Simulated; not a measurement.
# GeH₃O+ (singlet): inputs that go wrong

3 inputs are run for GeH₃O+ (singlet) as typed; the log has to tell whether the result can be used and what must change.

The runs use an electronic-structure code, Gaussian basis; the settings change from run to run.

16 further runs of the same task are left out: 1 for a known fault of the program, 3 that didn't finish, 12 set aside as unsound or not needed.

## 1. The geometry

The geometry is a PBE0/def2-TZVP stationary point (not a proven minimum) of the parent state, kept for this charge and spin. No spin-orbit coupling is included. The filled d shell of Ge may be among the frozen orbitals whatever the setting's name suggests; the logs give the count.

5 atoms, charge 1, spin multiplicity 1.

Atoms are counted from 1 here; the program's logs count them from 0.

Bond lengths: Ge1–O2 1.795 Å, Ge1–H3 1.537 Å, Ge1–H4 1.536 Å, Ge1–H5 1.536 Å. Angles: O2–Ge1–H3 102.4°, O2–Ge1–H4 109.6°, O2–Ge1–H5 109.6°, H3–Ge1–H4 111.6°, H3–Ge1–H5 111.6°, H4–Ge1–H5 111.5°.

## 2. Input 1

The input, in.yaml:

```yaml
crystal:
  periodic: [false, false, false]
  atoms:
    - {symbol: Ge, position_ang: [0.001596, 0.000000, 0.298312]}
    - {symbol: O, position_ang: [-0.015648, -0.000001, -1.496535]}
    - {symbol: H, position_ang: [1.506240, 0.000114, 0.613871]}
    - {symbol: H, position_ang: [-0.686530, 1.270175, 0.821236]}
    - {symbol: H, position_ang: [-0.686338, -1.270279, 0.821236]}
basis:
  gaussian: {orbitals: cc-pVDZ}
total_charge: 1
magnetization: {spin_polarized: false}
correlation: {method: mrci, electrons: outside_noble_gas}
```

Started as:

```bash
$ dft run in.yaml --threads 1 --pin off --events-out ev --progress --plain --max-ram 2393MiB
```

Output:

```text
Error: YAML parse error: error: line 13 column 23: unknown variant `mrci`, expected one of mp2, rpa, ccsd, ccsd_t, bccd, bccd_t, ccsdt, ccsdt_q, ccsdt_q_b, ccsdtq, fci, sc_nevpt2, fic_nevpt4_sd, fic_mrcisd_q, fic_mrcisd_q_relaxed
  --> <input>:13:23
   |
11 | total_charge: 1
12 | magnetization: {spin_polarized: false}
13 | correlation: {method: mrci, electrons: outside_noble_gas}
   |                       ^ unknown variant `mrci`, expected one of mp2, rpa, ccsd, ccsd_t, bccd, bccd_t, ccsdt, ccsdt_q, ccsdt_q_b, ccsdtq, fci, sc_nevpt2, fic_nevpt4_sd, fic_mrcisd_q, fic_mrcisd_q_relaxed
```

It took 0.03 s on 1 thread of Intel Xeon 6975P-C, shared host.

**Diagnosis.** The run was refused. The method's name isn't one that the program knows. Fix: name one from the list in the message.

## 3. Input 2

The input, in.yaml:

```yaml
crystal:
  periodic: [false, false, false]
  atoms:
    - {symbol: Ge, position_ang: [0.001596, 0.000000, 0.298312]}
    - {symbol: O, position_ang: [-0.015648, -0.000001, -1.496535]}
    - {symbol: H, position_ang: [1.506240, 0.000114, 0.613871]}
    - {symbol: H, position_ang: [-0.686530, 1.270175, 0.821236]}
    - {symbol: H, position_ang: [-0.686338, -1.270279, 0.821236]}
basis:
  gaussian: {orbitals: cc-pVDZ}
total_charge: 1
correlation: {method: fic_mrcisd_q, electrons: outside_noble_gas, active_space: {window: {electrons: 2, orbitals: 2}}}
accuracy: high
scf: {omitted_lower_state_checks: [cluster_reference]}
magnetization: {spin_polarized: true, initial_magnetization: 0}
```

Same command.

Output:

```text
Error: invalid value for `correlation.active_space`: it starts from restricted Hartree–Fock orbitals; set hamiltonian.xc: hf without magnetization.spin_polarized
```

Run time: 0.03 s. Hardware: 1 thread of Intel Xeon 6975P-C, shared host.

**Diagnosis.** The run was refused. An active space is asked on unrestricted orbitals. Fix: drop spin_polarized: true.

## 4. Input 3

The input, in.yaml:

```yaml
crystal:
  periodic: [false, false, false]
  atoms:
    - {symbol: Ge, position_ang: [0.001596, 0.000000, 0.298312]}
    - {symbol: O, position_ang: [-0.015648, -0.000001, -1.496535]}
    - {symbol: H, position_ang: [1.506240, 0.000114, 0.613871]}
    - {symbol: H, position_ang: [-0.686530, 1.270175, 0.821236]}
    - {symbol: H, position_ang: [-0.686338, -1.270279, 0.821236]}
basis:
  gaussian: {orbitals: "6-31G*"}
total_charge: 1
magnetization: {spin_polarized: false, initial_magnetization: 4}
hamiltonian: {pseudopotentials: {relativity: none}}
correlation: {method: ccsd, electrons: valence}
accuracy: high
scf: {lower_state_search: light}
output: {forces: true}
```

The command is unchanged.

Output, cut to the lines that bear on the results:

```text
Functional definition: HF
  name "HF"
  cite "Fock, Z. Phys. 61, 126 (1930) doi:10.1007/BF01340294"
  parent pbe
[...]
1074 factors; integrals over basis functions are off by at most 4.0e-9 eV
[...]
mean field -58531.10080035 eV, -2150.9782806077 hartree, gradient 2.6e-8 eV, S^2 6.000000; 30 other end points of the search recorded, 0 dependent functions left out
[...]
determinant -58531.10080035 eV, -2150.9782806077 hartree, with singles and doubles -58541.28430292 eV, -2151.3525174248 hartree
determinant -58530.88784252 eV, -2150.9704545520 hartree, with singles and doubles -58541.18718880 eV, -2151.3489485467 hartree
determinant -58530.78091559 eV, -2150.9665250599 hartree, with singles and doubles -58541.33261002 eV, -2151.3542926778 hartree
determinant -58530.66300195 eV, -2150.9621918135 hartree, with singles and doubles -58541.24319906 eV, -2151.3510068858 hartree
[...]
reference -58530.78091559 eV, -2150.9665250599 hartree; 13, 9 occupied and 33, 37 virtual orbitals, 1074 factors
second order -9.66114541 eV of doubles, -0.25454062 eV of singles
cycle   1  -10.55282791 eV  change   -4.4e-6 eV  update   4.0e-6
[...]
cycle  18  -10.55282792 eV  change  -5.9e-10 eV  update   2.3e-9
[...]
Total energy: -58541.33374352 eV, -2151.3543343330 hartree
Atom 0 at     0.001596     0.000000     0.298312 Å, force     2.065326     0.000156     5.668057 eV/Å
Atom 1 at    -0.015648    -0.000001    -1.496535 Å, force     0.645454     0.000049   -10.039042 eV/Å
Atom 2 at     1.506240     0.000114     0.613871 Å, force     0.089932     0.000007     0.109266 eV/Å
Atom 3 at    -0.686530     1.270175     0.821236 Å, force    -1.400446     1.194687     2.130860 eV/Å
Atom 4 at    -0.686338    -1.270279     0.821236 Å, force    -1.400265    -1.194899     2.130860 eV/Å
Dipole moment:    -0.099722    -0.000008     0.047566 e Å
```

Run time: 65 s. Hardware: 1 thread of Intel Xeon 6975P-C, shared host; peak memory 0.35 GiB.

Diagnosis: The run converged, which proves nothing about the input. Far too many unpaired electrons are asked for. Its energy belongs to the state of multiplicity 5, not to the singlet that was meant. To mend it, set initial_magnetization to that of the wanted state.

## 5. Summary

```
input                  level      ended                                               cause    time
    1         'mrci'/cc-pVDZ    refused  the method's name isn't one that the program knows  0.03 s
    2  MRCISD+Q(2,2)/cc-pVDZ    refused   an active space is asked on unrestricted orbitals  0.03 s
    3    CCSD on ROHF/6-31G*  converged       far too many unpaired electrons are asked for    65 s
```

2 refused, 1 converged. The input that converges on a wrong geometry or spin is the dangerous one: no error points at it, so geometry and ⟨S²⟩ have to be checked.
